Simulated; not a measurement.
# W: stress in a strained cell

W is deformed so: equal xx and yy strain of +3 %. What stress and forces result, by LAPW, PAW and all-electron datasets made for the crystal?

Method: DFT LDA, scalar-relativistic.

**1. The starting structure**

Symmetry: Fm-3m, No. 225, cubic system. Conventional cell: a = 4.060 Å, b = 4.060 Å, c = 4.060 Å, α = 90.00°, β = 90.00°, γ = 90.00°. W (site symmetry m-3m) is surrounded by 12 W at 2.87 Å.

Coordinates:

```cif
data_structure
_symmetry_space_group_name_H-M 'Fm-3m'
_symmetry_Int_Tables_number 225
_cell_length_a 4.0600
_cell_length_b 4.0600
_cell_length_c 4.0600
_cell_angle_alpha 90.000
_cell_angle_beta 90.000
_cell_angle_gamma 90.000
_cell_volume 66.92
loop_
_atom_site_label
_atom_site_type_symbol
_atom_site_symmetry_multiplicity
_atom_site_Wyckoff_symbol
_atom_site_fract_x
_atom_site_fract_y
_atom_site_fract_z
_atom_site_occupancy
W1 W 4 a 0.00000 0.00000 0.00000 1
```

The file gives the conventional cell by its symmetry; the runs use the cell typed in the input.

**2. The deformed structure**

Space group Fm-3m before, I4/mmm after.

**3. All-electron LAPW**

Input file input.yaml:

```yaml
crystal:
  lattice:
    - [0.0, 2.0909, 2.03]
    - [2.0909, 0.0, 2.03]
    - [2.0909, 2.0909, 0.0]
  atoms:
    - { symbol: W, position: [0.0, 0.0, 0.0] }
kpoints:
  mp_grid: { grid: [14, 14, 14] }
  band_path:
    path:
      - [0.0, 0.0, 0.0]
      - [0.0, 0.5, 0.5]
      - [0.25, 0.75, 0.5]
      - [0.0, 0.5, 0.0]
      - [0.0, 0.0, 0.0]
      - [0.5, 0.5, 0.0]
      - [0.3826125, 0.6173875, 0.0]
      - [-0.3826125, 0.3826125, 0.0]
      - [0.0, 0.0, 0.0]
    npoints: 5
scf:
  occupations: { method: fermi_dirac, width: 0.05 }
hamiltonian:
  xc: lda
  pseudopotentials: { kind: all_electron, lapw: { basis_error: 0.00025 } }
output:
  forces: true
  stress: true
  eigenvalues: true
```

Command:

```console
dft run input.yaml --threads 1 --pin off --max-ram 3072MiB --backend cpu --events-out ev --progress --plain --runs-dir out
```

Output, cut to the lines that bear on the results:

```text
LAPW: plane waves up to 8.626 Å⁻¹, error target 2.5e-4 eV per atom; small_component_spin mean_spin; W in spheres of 1.457 Å, 44 of its electrons in bands, Dirac shells []
[...]
Pseudopotentials: kind: all_electron
Pseudopotential: W, LAPW, valence charge 44, Koelling and Harmon's equation, gaussian nucleus
Functional definition: SPW92
[...]
Crystal: 1 atoms, lattice volume = 17.750 Å³
Basis set: ecut = 283.46992206356964 eV, 173 PW (Γ), exchange–correlation at level 2
Bands: 27, of which v1, the nominal top of the filled ones, is band 22 counted from 1 (21 counted from 0)
Symmetry: 16 space group operations
Space group: I4/mmm (ITA 139), of the structure as read, at distance tolerance 2.6e-5 Å
k-points: 244 of 2744
[...]
SCF iter   1: F=—  HF=-438946.968782 eV  |F-HF|=—  |Δ(HF+E_count)|=         —  Δρ=2.99e-2  dr2=8.70e-2  ethr=1.97e-4  ⟨swp⟩=3.0  Hψ=40575  notcnv=0
[...]
the basis was enlarged: its passes take 1.4 MiB over the memory plan, 1 of 1 planned eigensolver slots
[...]
SCF iter   9: F=-438946.727173 eV  HF=-438946.727173 eV  |F-HF|=4.95e-9  |Δ(HF+E_count)|=   3.61e-8  Δρ=1.05e-5  dr2=1.64e-8  ethr=3.10e-10  ⟨swp⟩=2.0  Hψ=19457  notcnv=0
[...]
NSCF: frozen V_eff on 41 k-points
SCF converged after 9 iterations
Free energy (F): -438946.727173 eV
[...]
E sigma→0 (E₀):  -438946.721690 eV
Entropy (-TS):   -0.010966 eV (-10.966 meV/atom)
Fermi energy:    24.936180 eV
[...]
--- Forces (eV/Å), atoms counted from 1 ---
  atom   1  W      0.00000000     0.00000000     0.00000000
[...]
--- Stress (GPa, compression-positive) ---
      -27.318608       0.000000       0.000000
        0.000000     -27.318608      -0.000000
        0.000000      -0.000000     -35.504804
  P = ⅓ Tr σ = -30.0473 GPa (-300.473 kbar)
--- Band table (eV; the first three rows and the last of 244) ---
[...]
```

Run time: 23 s. Hardware: 1 thread of Intel Xeon 6975P-C (Granite Rapids), shared host; peak memory 0.58 GiB.

Read from it: pressure -30.05 GPa; no gap.

**4. PAW on the default files**

Input file input.yaml:

```yaml
crystal:
  lattice:
    - [0.0, 2.0909, 2.03]
    - [2.0909, 0.0, 2.03]
    - [2.0909, 2.0909, 0.0]
  atoms:
    - { symbol: W, position: [0.0, 0.0, 0.0] }
kpoints:
  mp_grid: { grid: [14, 14, 14] }
scf:
  occupations: { method: fermi_dirac, width: 0.05 }
hamiltonian:
  xc: lda
  pseudopotentials: { kind: paw }
output:
  forces: true
  stress: true
  eigenvalues: true
  efg: { contact_densities: true }
```

Command:

```console
dft run input.yaml --threads 1 --pin off --max-ram 3072MiB --backend cpu --events-out ev --progress --plain --runs-dir out
```

Output, cut to the lines that bear on the results:

```text
W: output.efg is read without spin–orbit coupling, which moves field gradients at and beside such atoms by some per cent and up to a factor of two; PAW files take it under magnetization.noncollinear and magnetization.spin_orbit
[...]
Pseudopotentials: kind: paw
Pseudopotential: W, paw, valence charge 14, recommended cutoff 420 eV (normal)
[... 1 set-up line as earlier in the session ...]
[...]
Crystal: 1 atoms, lattice volume = 17.750 Å³
Basis set: ecut = 420 eV, 331 PW (Γ)
Bands: 11, of which v1, the nominal top of the filled ones, is band 7 counted from 1 (6 counted from 0)
[... 2 set-up lines as earlier in the session ...]
k-points: 244 of 2744
[...]
SCF iter   1: F=—  HF=-10129.151654 eV  |F-HF|=—  |Δ(HF+E_count)|=         —  Δρ=6.82e-3  dr2=5.99e-3  ethr=1.77e-3  ⟨swp⟩=5.1  Hψ=14341  notcnv=0
[...]
SCF converged after 6 iterations
Free energy (F): -10129.149790 eV
[...]
E sigma→0 (E₀):  -10129.144306 eV
Entropy (-TS):   -0.010968 eV (-10.968 meV/atom)
Fermi energy:    19.097800 eV
[...]
--- Forces (eV/Å), atoms counted from 1 ---
  atom   1  W      0.00000000     0.00000000     0.00000000
[...]
--- Stress (GPa, compression-positive) ---
      -27.431947       0.000000       0.000000
        0.000000     -27.431947       0.000000
        0.000000      -0.000000     -35.612105
  P = ⅓ Tr σ = -30.1587 GPa (-301.587 kbar)
--- PAW observables at the nuclei: V_zz in 10²¹ V/m², potentials from the cell's mean, atoms counted from 1 ---
  atom   1  W  V_zz =    +1.146281   η = 0.0000   by run symmetry: allowed
            electrostatic potential = -14817.878563 V   contact ρ = 8788751.159904 e/Å³
--- Band table (eV; the first three rows and the last of 244) ---
  k-point 0: bands = ["-54.6448", "-18.3888", "-18.3888", "-18.3654", "10.5545", "18.4790", "18.4790", "18.8182", "21.0810", "21.5779", "31.9001"]
[...]
```

It took 2.1 s on 1 thread of Intel Xeon 6975P-C (Granite Rapids), shared host; peak memory 0.4 GiB.

In short: pressure -30.16 GPa; no gap; Vzz W 1.15 (η = 0.00) (10²¹ V/m²).

**5. Datasets made for this crystal**

input.yaml: that of step 4 with these lines changed.

```diff
@@ -13,3 +13,3 @@
   xc: lda
-  pseudopotentials: { kind: paw }
+  pseudopotentials: { kind: all_electron, datasets: crystal }
 output:
```

Command:

```console
dft run input.yaml --threads 1 --pin off --max-ram 3072MiB --backend cpu --events-out ev --progress --plain --runs-dir out
```

Output, cut to the lines that bear on the results:

```text
[...]
W: output.efg is read without spin–orbit coupling, which moves field gradients at and beside such atoms by some per cent and up to a factor of two; PAW files take it under magnetization.noncollinear and magnetization.spin_orbit
[...]
[... 1 set-up line as earlier in the session ...]
Pseudopotential: W, paw, valence charge 28, recommended cutoff 300 eV (normal), Koelling and Harmon's equation, gaussian nucleus
[... 1 set-up line as earlier in the session ...]
[...]
Crystal: 1 atoms, lattice volume = 17.750 Å³
Basis set: ecut = 300 eV, 181 PW (Γ)
Bands: 7, of which v1, the nominal top of the filled ones, is band 3 counted from 1 (2 counted from 0)
[... 2 set-up lines as earlier in the session ...]
k-points: 244 of 2744
[...]
Fermi energy:    24.936165 eV
[...]
  The terms above E_closure are by the made datasets' own strengths, without shells solved beside the bands.
--- Forces (eV/Å), atoms counted from 1 ---
  atom   1  W     -0.00000000    -0.00000000    -0.00000000
[...]
--- Stress (GPa, compression-positive) ---
      -27.318031       0.000000       0.000000
        0.000000     -27.318031       0.000000
        0.000000       0.000000     -35.503426
  P = ⅓ Tr σ = -30.0465 GPa (-300.465 kbar)
  It holds what live shells' own plane waves past their cutoff add
--- PAW observables at the nuclei: V_zz in 10²¹ V/m², potentials from the cell's mean, atoms counted from 1 ---
  atom   1  W  V_zz =    +1.078172   η = 0.0000   by run symmetry: allowed
            electrostatic potential = -14811.920653 V   contact ρ = 8784116.009281 e/Å³
--- Band table (eV; the first three rows and the last of 244) ---
  k-point 0: bands = ["16.3907", "24.3167", "24.3167", "24.6563", "26.9205"]
[...]
```

Run time: 6.4 s. Hardware: 1 thread of Intel Xeon 6975P-C (Granite Rapids), shared host; peak memory 0.49 GiB.

This run gives: pressure -30.05 GPa; no gap; Vzz W 1.08 (η = 0.00) (10²¹ V/m²).

**6. Stress and forces compared**

Stress (GPa, compression positive):

```csv
method,xx,yy,zz,yz,xz,xy
LAPW,-27.32,-27.32,-35.50,0.00,0.00,0.00
PAW,-27.43,-27.43,-35.61,0.00,0.00,0.00
crystal datasets,-27.32,-27.32,-35.50,0.00,0.00,0.00
```

```
          method  pressure (GPa)  Vzz W (10²¹ V/m²)  SCF cycles, all passes
            LAPW          -30.05                  –                       9
             PAW          -30.16               1.15                       6
crystal datasets          -30.05               1.08                       7
```

**7. What came out**

```
                                 quantity                                                 value
                                 pressure  LAPW -30.05, PAW -30.16, crystal datasets -30.05 GPa
largest shear or deviatoric stress (LAPW)                                              5.46 GPa
```

The largest part of the stress beyond the pressure is 5.46 GPa in size, in the zz component. No run of the undeformed cell stands beside it, so the pressure holds what the given cell had before the change. PAW: stress within 0.11 GPa of LAPW. Crystal datasets: stress within 0.01 GPa of LAPW. Spin-orbit coupling is left out, though the cell holds W; in elements this heavy it can shift bands and gaps by tenths of an eV.
